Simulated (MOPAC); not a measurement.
# How the settings of MOPAC move a run on SiGe

Simulated with MOPAC 23.2.5. This is a test of settings. The cell began as a database structure and was relaxed with r2SCAN in plane waves (unnamed code). All runs are without spin polarisation.

It is hexagonal, P6_3mc (No. 186); conventional cell a = 3.905 Å, c = 6.451 Å, 21.30 Å³ an atom. Si has 4 Ge at 2.40–2.41 Å; Ge has 4 Si at 2.40–2.41 Å.

The base run uses PM7 on a cluster of 72 atoms.

```
PM7 1SCF GRADIENTS AUX(PRECISION=6) THREADS=1
crystal as a cluster of 3x3x2 conventional cells

Si 1.952708 1 1.127396 1 5.641177 1
Si -0.000000 1 2.254793 1 2.415893 1
Ge 1.952708 1 1.127396 1 3.228349 1
Ge -0.000000 1 2.254793 1 0.003064 1
Si 1.952708 1 1.127396 1 12.091747 1
Si -0.000000 1 2.254793 1 8.866462 1
Ge 1.952708 1 1.127396 1 9.678918 1
Ge -0.000000 1 2.254793 1 6.453634 1
Si -0.000000 1 4.509586 1 5.641177 1
Si -1.952708 1 5.636982 1 2.415893 1
Ge -0.000000 1 4.509586 1 3.228349 1
Ge -1.952708 1 5.636982 1 0.003064 1
Si -0.000000 1 4.509586 1 12.091747 1
Si -1.952708 1 5.636982 1 8.866462 1
Ge -0.000000 1 4.509586 1 9.678918 1
Ge -1.952708 1 5.636982 1 6.453634 1
Si -1.952708 1 7.891775 1 5.641177 1
Si -3.905416 1 9.019171 1 2.415893 1
Ge -1.952708 1 7.891775 1 3.228349 1
Ge -3.905416 1 9.019171 1 0.003064 1
Si -1.952708 1 7.891775 1 12.091747 1
Si -3.905416 1 9.019171 1 8.866462 1
[... 36 lines left out ...]
Ge 7.810832 1 4.509586 1 3.228349 1
Ge 5.858124 1 5.636982 1 0.003064 1
Si 7.810832 1 4.509586 1 12.091747 1
Si 5.858124 1 5.636982 1 8.866462 1
Ge 7.810832 1 4.509586 1 9.678918 1
Ge 5.858124 1 5.636982 1 6.453634 1
Si 5.858124 1 7.891775 1 5.641177 1
Si 3.905416 1 9.019171 1 2.415893 1
Ge 5.858124 1 7.891775 1 3.228349 1
Ge 3.905416 1 9.019171 1 0.003064 1
Si 5.858124 1 7.891775 1 12.091747 1
Si 3.905416 1 9.019171 1 8.866462 1
Ge 5.858124 1 7.891775 1 9.678918 1
Ge 3.905416 1 9.019171 1 6.453634 1
Tv 11.716247 1 0.000000 1 0.000000 1
Tv -5.858124 1 10.146568 1 0.000000 1
Tv 0.000000 1 0.000000 1 12.901139 1
```

Command: `mopac run.mop`. It took 7.1 s on 1 thread of Arm Neoverse V2, with other jobs on the host, peak memory 0.061 GiB.

It converged with a gap of 5.23 eV. MOPAC's gap is a Hartree-Fock orbital gap, usually far wider than a measured one, and its energy is the heat of formation.

Each further run moved one setting: method (Hamiltonian); CUTOFP (reach of the lattice sums in Å); cluster (size of the cluster in conventional cells). Changes are from the base run, which isn't itself converged in every setting; energies of another Hamiltonian, functional, basis or charge aren't compared.

```
                          setting  how it ended  gap change (eV)  energy change (meV/atom)  time (s)
                   method = MNDOD       refused                –                         –      0.04
                     method = RM1       refused                –                         –      0.03
                      CUTOFP = 40     converged             0.00                      -0.3       8.8
                      CUTOFP = 10     converged             0.00                      -1.4       3.6
   method = PM8 (poor on purpose)       refused                –                         –      0.04
cluster = 1x1x1 (poor on purpose)       refused                –                         –      0.03
```

With method = MNDOD nothing was computed: the Hamiltonian has no parameters for an element here. With method = RM1 nothing was computed: the Hamiltonian has no parameters for an element here. CUTOFP = 40 changes nothing that matters here. With method = PM8 nothing was computed: the Hamiltonian has no parameters for an element here. With cluster = 1x1x1 nothing was computed: the program stopped at its input check.

The end of the log, shortened, for method = MNDOD:

```
    NO.       ATOM           X           Y           Z
 Si: (MNDO/d): W.THIEL AND A.A.VOITYUK, J. PHYS. CHEM., 100, 616 (1996)
 DATA ARE NOT AVAILABLE FOR ELEMENT NO. 32
          SOME ELEMENTS HAVE BEEN SPECIFIED FOR WHICH
          NO PARAMETERS ARE AVAILABLE.  CALCULATION STOPPED.
          Parameters for some elements are missing
           Empirical Formula: Si36 Ge36  =    72 atoms
 *     Error and normal termination messages reported in this calculation     *
 * Parameters for some elements are missing                                   *
 * JOB ENDED NORMALLY                                                         *
 TOTAL JOB TIME:             0.00 SECONDS
 == MOPAC DONE ==
```

Spin-orbit coupling is left out.
